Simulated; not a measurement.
**NbH (quintet): correlated methods under varied settings at distance Nb1–H2 = 3.816 Å**

What do other methods and options give for NbH (quintet) at this geometry, and how long do they take?

Computed with an electronic-structure code, Gaussian basis. Level: the settings change from run to run.

21 further runs of the same task are left out: 6 for a known fault of the program, 12 that didn't finish, 3 set aside as unsound or not needed. Runs told in other sessions of the task aren't counted.

**1. The system**

The geometry derives from a PBE0/def2-TZVP stationary point (not a proven minimum). One bond is set to the value named and the two fragments are kept rigid. No spin-orbit coupling is included. Elements past krypton take def2 core potentials.

2 atoms, charge 0, spin multiplicity 5.

Atoms are counted from 1 here; the program's logs count them from 0.

No contacts short enough for the rule that draws bonds.

Geometry (Å):

| atom | x (Å) | y (Å) | z (Å) |
| --- | --- | --- | --- |
| Nb1 | 0.0000 | 0.0000 | 0.0000 |
| H2 | 0.0000 | 0.0000 | 3.8160 |

**2. HF (ROHF)/def2-SVP**

in.yaml

```yaml
crystal:
  periodic: [false, false, false]
  atoms:
    - {symbol: Nb, position_ang: [0.000000, 0.000000, 0.000000]}
    - {symbol: H, position_ang: [0.000000, 0.000000, 3.816000]}
basis:
  gaussian: {orbitals: def2-SVP}
magnetization: {spin_polarized: false, initial_magnetization: 4}
hamiltonian: {xc: hf}
output: {orbitals: {seedname: orbitals}}
```

Launch:

```console
dft run in.yaml --threads 1 --pin off --events-out ev --progress --plain --max-ram 2393MiB
```

Log:

```text
Functional definition: HF
  name "HF"
  cite "Fock, Z. Phys. 61, 126 (1930) doi:10.1007/BF01340294"
  parent pbe
  exchange = exact_x
  correlation = 0
378 factors; integrals over basis functions are off by at most 5.7e-4 eV
mean field evaluation 1: about -1543.2131 eV, gradient 9.7e0 eV
mean field evaluation 2: about -1543.2138 eV, gradient 9.7e0 eV
mean field evaluation 4: about -1544.9114 eV, gradient 3.1e0 eV
mean field evaluation 8: about -1545.0773 eV, gradient 1.5e-1 eV
mean field evaluation 16: about -1545.0777 eV, gradient 2.6e-6 eV
mean field evaluation 32: about -1545.0725 eV, gradient 1.4e-1 eV
mean field evaluation 64: about -1545.0710 eV, gradient 5.0e-3 eV
mean field evaluation 96: about -1545.0621 eV, gradient 4.6e-1 eV
mean field evaluation 128: about -1545.0700 eV, gradient 2.6e-1 eV
mean field evaluation 160: about -1542.8818 eV, gradient 1.1e1 eV
mean field evaluation 192: about -1545.0717 eV, gradient 5.6e-1 eV
mean field evaluation 224: about -1545.0224 eV, gradient 9.4e-1 eV
mean field evaluation 256: about -1543.5759 eV, gradient 2.1e0 eV
mean field evaluation 288: about -1544.9740 eV, gradient 1.0e0 eV
mean field evaluation 320: about -1544.9130 eV, gradient 5.4e-1 eV
mean field evaluation 352: about -1545.0777 eV, gradient 4.2e-4 eV
mean field evaluation 384: about -1543.6520 eV, gradient 7.6e0 eV
mean field evaluation 416: about -1539.9271 eV, gradient 8.4e0 eV
mean field -1545.07767189 eV, -56.7805571509 hartree, gradient 2.6e-6 eV, S^2 6.000000; 8 other end points of the search recorded, 0 dependent functions left out
reference -1545.07767189 eV, -56.7805571509 hartree; 9, 5 occupied and 27, 31 virtual orbitals, 378 factors
Total energy: -1545.07767189 eV, -56.7805571509 hartree
```

Run time: 1.1 s. Hardware: 1 thread of Intel Xeon at 2.60GHz, shared host.

**3. BCCD/def2-TZVP**

in.yaml

```yaml
crystal:
  periodic: [false, false, false]
  atoms:
    - {symbol: Nb, position_ang: [0.000000, 0.000000, 0.000000]}
    - {symbol: H, position_ang: [0.000000, 0.000000, 3.816000]}
basis:
  gaussian: {orbitals: def2-TZVP}
magnetization: {spin_polarized: false, initial_magnetization: 4}
hamiltonian: {xc: {name: PBE0}}
correlation: {method: bccd, electrons: outside_noble_gas}
accuracy: high
```

Same command.

Log:

```text
Functional definition: PBE0
  name "PBE0"
  cite "Adamo & Barone, J. Chem. Phys. 110, 6158 (1999) doi:10.1063/1.478522"
  cite "Perdew, Burke & Ernzerhof, Phys. Rev. Lett. 77, 3865 (1996) doi:10.1103/PhysRevLett.77.3865"
  parent pbe
  parameter a = 0.25
  parameter kappa = 0.804
  parameter beta = 0.06672455060314922
  exchange = (1 - a)*pbe_x(kappa = kappa, mu = beta*pi^2/3) + a*exact_x
  correlation = pbe_c(beta = beta)
698 factors; integrals over basis functions are off by at most 3.4e-9 eV
mean field evaluation 1: about -1556.5502 eV, gradient 1.4e1 eV
mean field evaluation 2: about -1556.5500 eV, gradient 1.4e1 eV
mean field evaluation 4: about -1542.5737 eV, gradient 3.1e1 eV
mean field evaluation 8: about -1558.8029 eV, gradient 9.2e-1 eV
mean field evaluation 16: about -1558.8051 eV, gradient 1.1e-1 eV
mean field evaluation 32: about -1558.8020 eV, gradient 9.2e-1 eV
mean field evaluation 64: about -1558.8087 eV, gradient 2.9e-6 eV
mean field evaluation 96: about -1541.7043 eV, gradient 4.0e1 eV
mean field evaluation 128: about -1554.5456 eV, gradient 1.4e1 eV
mean field evaluation 160: about -1559.0070 eV, gradient 2.0e-4 eV
mean field evaluation 192: about -1559.0069 eV, gradient 3.3e-2 eV
mean field -1559.00700585 eV, -57.2924507320 hartree, gradient 6.6e-8 eV, S^2 6.000000; 16 other end points of the search recorded, 0 dependent functions left out
mean field evaluation 224: about -1545.6025 eV, gradient 3.9e0 eV
mean field evaluation 256: about -1545.5302 eV, gradient 8.0e-1 eV
mean field evaluation 288: about -1545.6638 eV, gradient 7.1e-1 eV
mean field evaluation 320: about -1545.4811 eV, gradient 6.0e-1 eV
mean field evaluation 352: about -1545.6630 eV, gradient 8.9e-2 eV
mean field evaluation 384: about -1545.6698 eV, gradient 1.5e-1 eV
mean field evaluation 416: about -1545.4268 eV, gradient 7.6e-2 eV
mean field evaluation 448: about -1545.6649 eV, gradient 1.2e-4 eV
4 core orbitals not correlated: weight in the atoms' cores, before any rotation towards them, 1.000 or more for the frozen orbitals, at most 0.000 for the correlated occupied ones
reference -1545.28130213 eV, -56.7880404240 hartree; 5, 1 occupied and 37, 41 virtual orbitals, 698 factors
second order -1.59438354 eV of doubles, -0.12429712 eV of singles
cycle   1  -1.96961603 eV  change   -2.5e-1 eV  update   6.1e-2
cycle   2  -2.07144985 eV  change   -1.0e-1 eV  update   2.8e-2
cycle   3  -2.08651896 eV  change   -1.5e-2 eV  update   1.2e-2
cycle   4  -2.09596816 eV  change   -9.4e-3 eV  update   7.8e-3
cycle   5  -2.10289325 eV  change   -6.9e-3 eV  update   5.6e-3
cycle   6  -2.10443764 eV  change   -1.5e-3 eV  update   3.2e-3
cycle   7  -2.10548340 eV  change   -1.0e-3 eV  update   2.6e-3
cycle   8  -2.10600028 eV  change   -5.2e-4 eV  update   2.3e-3
cycle   9  -2.10673209 eV  change   -7.3e-4 eV  update   1.9e-3
cycle  10  -2.10790039 eV  change   -1.2e-3 eV  update   1.4e-3
cycle  11  -2.10763856 eV  change    2.6e-4 eV  update   1.1e-3
cycle  12  -2.10801724 eV  change   -3.8e-4 eV  update   8.8e-4
cycle  13  -2.10819250 eV  change   -1.8e-4 eV  update   7.0e-4
cycle  14  -2.10780526 eV  change    3.9e-4 eV  update   5.2e-4
cycle  15  -2.10817212 eV  change   -3.7e-4 eV  update   3.0e-4
cycle  16  -2.10804908 eV  change    1.2e-4 eV  update   1.9e-4
cycle  17  -2.10800286 eV  change    4.6e-5 eV  update   1.5e-4
cycle  18  -2.10798742 eV  change    1.5e-5 eV  update   1.3e-4
cycle  19  -2.10788624 eV  change    1.0e-4 eV  update   1.1e-4
cycle  20  -2.10786608 eV  change    2.0e-5 eV  update   7.0e-5
cycle  21  -2.10785298 eV  change    1.3e-5 eV  update   4.4e-5
cycle  22  -2.10786200 eV  change   -9.0e-6 eV  update   2.7e-5
cycle  23  -2.10786382 eV  change   -1.8e-6 eV  update   1.7e-5
cycle  24  -2.10786877 eV  change   -4.9e-6 eV  update   1.0e-5
cycle  25  -2.10787237 eV  change   -3.6e-6 eV  update   4.9e-6
cycle  26  -2.10787320 eV  change   -8.3e-7 eV  update   3.4e-6
cycle  27  -2.10787357 eV  change   -3.6e-7 eV  update   2.5e-6
cycle  28  -2.10787279 eV  change    7.8e-7 eV  update   1.7e-6
cycle  29  -2.10787283 eV  change   -3.5e-8 eV  update   1.3e-6
cycle  30  -2.10787328 eV  change   -4.5e-7 eV  update   1.0e-6
cycle  31  -2.10787343 eV  change   -1.5e-7 eV  update   7.9e-7
cycle  32  -2.10787363 eV  change   -2.0e-7 eV  update   5.9e-7
cycle  33  -2.10787371 eV  change   -8.0e-8 eV  update   4.8e-7
cycle  34  -2.10787392 eV  change   -2.1e-7 eV  update   4.0e-7
cycle  35  -2.10787397 eV  change   -4.7e-8 eV  update   3.2e-7
cycle  36  -2.10787408 eV  change   -1.1e-7 eV  update   2.5e-7
cycle  37  -2.10787399 eV  change    9.4e-8 eV  update   2.0e-7
cycle  38  -2.10787397 eV  change    1.4e-8 eV  update   1.4e-7
cycle  39  -2.10787399 eV  change   -1.2e-8 eV  update   9.2e-8
cycle  40  -2.10787399 eV  change   -3.0e-9 eV  update   5.5e-8
cycle  41  -2.10787401 eV  change   -2.0e-8 eV  update   4.3e-8
cycle  42  -2.10787402 eV  change   -1.2e-8 eV  update   3.5e-8
cycle  43  -2.10787401 eV  change    7.6e-9 eV  update   3.1e-8
cycle  44  -2.10787396 eV  change    5.4e-8 eV  update   7.6e-8
cycle  45  -2.10787397 eV  change   -5.1e-9 eV  update   3.2e-8
cycle  46  -2.10787396 eV  change    2.4e-9 eV  update   1.8e-8
cycle  47  -2.10787396 eV  change   3.7e-10 eV  update   1.2e-8
cycle  48  -2.10787396 eV  change  -4.1e-11 eV  update   8.3e-9
cycle  49  -2.10787396 eV  change   4.8e-10 eV  update   5.1e-9
cycle  50  -2.10787396 eV  change   2.4e-10 eV  update   3.3e-9
cycle  51  -2.10787396 eV  change   8.7e-11 eV  update   2.1e-9
cycle  52  -2.10787396 eV  change  -1.7e-10 eV  update   1.5e-9
cycle  53  -2.10787396 eV  change   4.4e-11 eV  update   1.1e-9
cycle  54  -2.10787396 eV  change   2.6e-10 eV  update  8.5e-10
cycle  55  -2.10787396 eV  change   1.6e-10 eV  update  6.8e-10
Total energy: -1547.38917609 eV, -56.8655033633 hartree
```

Wall time 45 s (1 thread of Intel Xeon at 2.60GHz, shared host).

From the report: correlation -2.1079 eV; largest double amplitude 0.08.

**4. CCSD on ROHF/def2-TZVP**

in.yaml, as its differences from that of step 3:

```diff
@@ -8,4 +8,5 @@
 magnetization: {spin_polarized: false, initial_magnetization: 4}
-hamiltonian: {xc: {name: PBE0}}
-correlation: {method: bccd, electrons: outside_noble_gas}
-accuracy: high
+hamiltonian: {pseudopotentials: {relativity: none}}
+correlation: {method: ccsd, electrons: all}
+scf: {omitted_lower_state_checks: [cluster_reference]}
+output: {forces: true}
```

Same command.

Log:

```text
Functional definition: HF
  name "HF"
  cite "Fock, Z. Phys. 61, 126 (1930) doi:10.1007/BF01340294"
  parent pbe
  exchange = exact_x
  correlation = 0
these checks for a lower state are left out or cut short: cluster_reference
405 factors; integrals over basis functions are off by at most 4.4e-4 eV
mean field evaluation 1: about -1543.5013 eV, gradient 1.0e1 eV
mean field evaluation 2: about -1543.5021 eV, gradient 1.0e1 eV
mean field evaluation 4: about -1545.1873 eV, gradient 3.7e0 eV
mean field evaluation 8: about -1545.4521 eV, gradient 7.2e-1 eV
mean field evaluation 16: about -1545.2974 eV, gradient 2.1e0 eV
mean field evaluation 32: about -1545.2506 eV, gradient 7.8e-6 eV
mean field evaluation 64: about -1545.4620 eV, gradient 1.7e-2 eV
mean field evaluation 96: about -1545.4610 eV, gradient 5.5e-2 eV
mean field evaluation 128: about -1545.4519 eV, gradient 6.8e-1 eV
mean field evaluation 160: about -1545.2545 eV, gradient 1.1e-1 eV
mean field evaluation 192: about -1544.1103 eV, gradient 1.3e0 eV
mean field evaluation 224: about -1545.4568 eV, gradient 1.2e-1 eV
mean field evaluation 256: about -1545.4622 eV, gradient 1.1e-2 eV
mean field -1545.46224874 eV, -56.7946900892 hartree, gradient 6.6e-6 eV, S^2 6.000000; 19 other end points of the search recorded, 0 dependent functions left out
reference -1545.46224874 eV, -56.7946900892 hartree; 9, 5 occupied and 37, 41 virtual orbitals, 405 factors
second order -7.01311004 eV of doubles, -0.12447662 eV of singles
cycle   1  -7.22209778 eV  change   -8.3e-2 eV  update   8.1e-2
cycle   2  -7.43342362 eV  change   -2.1e-1 eV  update   3.1e-2
cycle   3  -7.45551821 eV  change   -2.2e-2 eV  update   1.4e-2
cycle   4  -7.45388016 eV  change    1.6e-3 eV  update   7.0e-3
cycle   5  -7.46043624 eV  change   -6.6e-3 eV  update   4.6e-3
cycle   6  -7.46217646 eV  change   -1.7e-3 eV  update   2.8e-3
cycle   7  -7.46304631 eV  change   -8.7e-4 eV  update   2.1e-3
cycle   8  -7.46358475 eV  change   -5.4e-4 eV  update   1.6e-3
cycle   9  -7.46389084 eV  change   -3.1e-4 eV  update   9.8e-4
cycle  10  -7.46439494 eV  change   -5.0e-4 eV  update   6.2e-4
cycle  11  -7.46439161 eV  change    3.3e-6 eV  update   5.0e-4
cycle  12  -7.46448475 eV  change   -9.3e-5 eV  update   3.9e-4
cycle  13  -7.46433710 eV  change    1.5e-4 eV  update   2.5e-4
cycle  14  -7.46440645 eV  change   -6.9e-5 eV  update   1.2e-4
cycle  15  -7.46442055 eV  change   -1.4e-5 eV  update   5.5e-5
cycle  16  -7.46443726 eV  change   -1.7e-5 eV  update   2.7e-5
cycle  17  -7.46443661 eV  change    6.5e-7 eV  update   1.9e-5
cycle  18  -7.46443487 eV  change    1.7e-6 eV  update   1.5e-5
cycle  19  -7.46443265 eV  change    2.2e-6 eV  update   1.0e-5
cycle  20  -7.46442984 eV  change    2.8e-6 eV  update   7.0e-6
cycle  21  -7.46442706 eV  change    2.8e-6 eV  update   5.0e-6
cycle  22  -7.46442765 eV  change   -5.9e-7 eV  update   3.3e-6
cycle  23  -7.46442764 eV  change    5.2e-9 eV  update   1.8e-6
cycle  24  -7.46442857 eV  change   -9.3e-7 eV  update   1.0e-6
cycle  25  -7.46442867 eV  change   -1.0e-7 eV  update   5.9e-7
cycle  26  -7.46442878 eV  change   -1.1e-7 eV  update   3.4e-7
cycle  27  -7.46442887 eV  change   -9.1e-8 eV  update   2.0e-7
cycle  28  -7.46442894 eV  change   -6.4e-8 eV  update   1.2e-7
cycle  29  -7.46442890 eV  change    3.6e-8 eV  update   7.8e-8
cycle  30  -7.46442896 eV  change   -5.6e-8 eV  update   5.6e-8
cycle  31  -7.46442896 eV  change   -2.6e-9 eV  update   4.8e-8
cycle  32  -7.46442894 eV  change    2.4e-8 eV  update   4.2e-8
cycle  33  -7.46442894 eV  change   -3.3e-9 eV  update   3.5e-8
cycle  34  -7.46442893 eV  change    5.8e-9 eV  update   2.9e-8
cycle  35  -7.46442893 eV  change    4.2e-9 eV  update   2.9e-8
cycle  36  -7.46442893 eV  change   -4.0e-9 eV  update   2.4e-8
cycle  37  -7.46442893 eV  change  -2.0e-10 eV  update   2.5e-8
cycle  38  -7.46442893 eV  change    1.2e-9 eV  update   2.0e-8
cycle  39  -7.46442892 eV  change    6.7e-9 eV  update   2.0e-8
cycle   1  -7.46442891 eV  update   9.9e-8
cycle   2  -7.46442890 eV  change    1.2e-8 eV  update   4.6e-8
cycle   3  -7.46442889 eV  change    7.8e-9 eV  update   2.4e-8
cycle   4  -7.46442889 eV  change   -4.0e-9 eV  update   1.7e-8
cycle   5  -7.46442890 eV  change   -3.5e-9 eV  update   1.3e-8
cycle   6  -7.46442890 eV  change  -9.4e-10 eV  update   9.8e-9
cycle   7  -7.46442890 eV  change    2.0e-9 eV  update   7.2e-9
cycle   8  -7.46442889 eV  change    3.6e-9 eV  update   4.9e-9
cycle   9  -7.46442889 eV  change   7.7e-10 eV  update   3.1e-9
cycle  10  -7.46442889 eV  change   7.5e-10 eV  update   2.1e-9
the calculation of the forces begins
Total energy: -1552.92667763 eV, -57.0690027914 hartree
Atom 0 at     0.000000     0.000000     0.000000 Å, force     0.000000    -0.000000     0.069938 eV/Å
Atom 1 at     0.000000     0.000000     3.816000 Å, force    -0.000000     0.000000    -0.069938 eV/Å
Dipole moment:     0.000000    -0.000000    -0.067321 e Å
Checks for a lower state left out: cluster_reference
```

It took 9.5 s on 1 thread of Intel Xeon at 2.60GHz, shared host.

From the report: correlation -7.4644 eV; T1 0.026; largest double amplitude 0.08.

**5. CASSCF(6,5)/def2-SVPD**

in.yaml

```yaml
crystal:
  periodic: [false, false, false]
  atoms:
    - {symbol: Nb, position_ang: [0.000000, 0.000000, 0.000000]}
    - {symbol: H, position_ang: [0.000000, 0.000000, 3.816000]}
basis:
  gaussian: {orbitals: def2-SVPD}
magnetization: {spin_polarized: false, initial_magnetization: 4}
correlation: {active_space: {window: {electrons: 6, orbitals: 5}}}
scf: {lower_state_search: full}
```

Launched as before.

Log:

```text
Functional definition: HF
  name "HF"
  cite "Fock, Z. Phys. 61, 126 (1930) doi:10.1007/BF01340294"
  parent pbe
  exchange = exact_x
  correlation = 0
406 factors; integrals over basis functions are off by at most 8.5e-4 eV
mean field evaluation 1: about -1543.1899 eV, gradient 9.8e0 eV
mean field evaluation 2: about -1543.1901 eV, gradient 9.8e0 eV
mean field evaluation 4: about -1544.9056 eV, gradient 3.3e0 eV
mean field evaluation 8: about -1545.0783 eV, gradient 1.5e-1 eV
mean field evaluation 16: about -1544.8579 eV, gradient 3.0e0 eV
mean field evaluation 32: about -1544.8640 eV, gradient 1.5e-6 eV
mean field evaluation 64: about -1545.0785 eV, gradient 1.6e-2 eV
mean field evaluation 96: about -1545.0786 eV, gradient 2.3e-2 eV
mean field evaluation 128: about -1545.0784 eV, gradient 1.5e-2 eV
mean field evaluation 160: about -1545.0781 eV, gradient 7.9e-2 eV
mean field evaluation 192: about -1544.8637 eV, gradient 1.1e-1 eV
mean field evaluation 224: about -1543.5942 eV, gradient 5.5e-1 eV
mean field evaluation 256: about -1545.0599 eV, gradient 1.0e0 eV
mean field evaluation 288: about -1545.0786 eV, gradient 6.0e-5 eV
mean field evaluation 320: about -1543.7648 eV, gradient 7.5e-1 eV
mean field evaluation 352: about -1544.8596 eV, gradient 3.7e-2 eV
mean field evaluation 384: about -1544.8289 eV, gradient 1.2e0 eV
mean field evaluation 416: about -1545.0749 eV, gradient 1.2e-1 eV
mean field evaluation 448: about -1544.8582 eV, gradient 2.7e-2 eV
mean field -1545.07860525 eV, -56.7805914512 hartree, gradient 1.7e-6 eV, S^2 6.000000; 28 other end points of the search recorded, 0 dependent functions left out
reference -1545.07860525 eV, -56.7805914512 hartree; 9, 5 occupied and 33, 37 virtual orbitals, 406 factors
state -1545.07860525 eV, -56.7805914512 hartree
Total energy: -1545.07860525 eV, -56.7805914512 hartree
```

Wall time 6.5 s (1 thread of Intel Xeon at 2.60GHz, shared host).

From the report: 5 determinants; active occupations 2.00, 1.00, 1.00, 1.00, 1.00. With so small a space the active step adds no correlation: the energy is the mean field's.

(Part 1 of 2 ends here.)
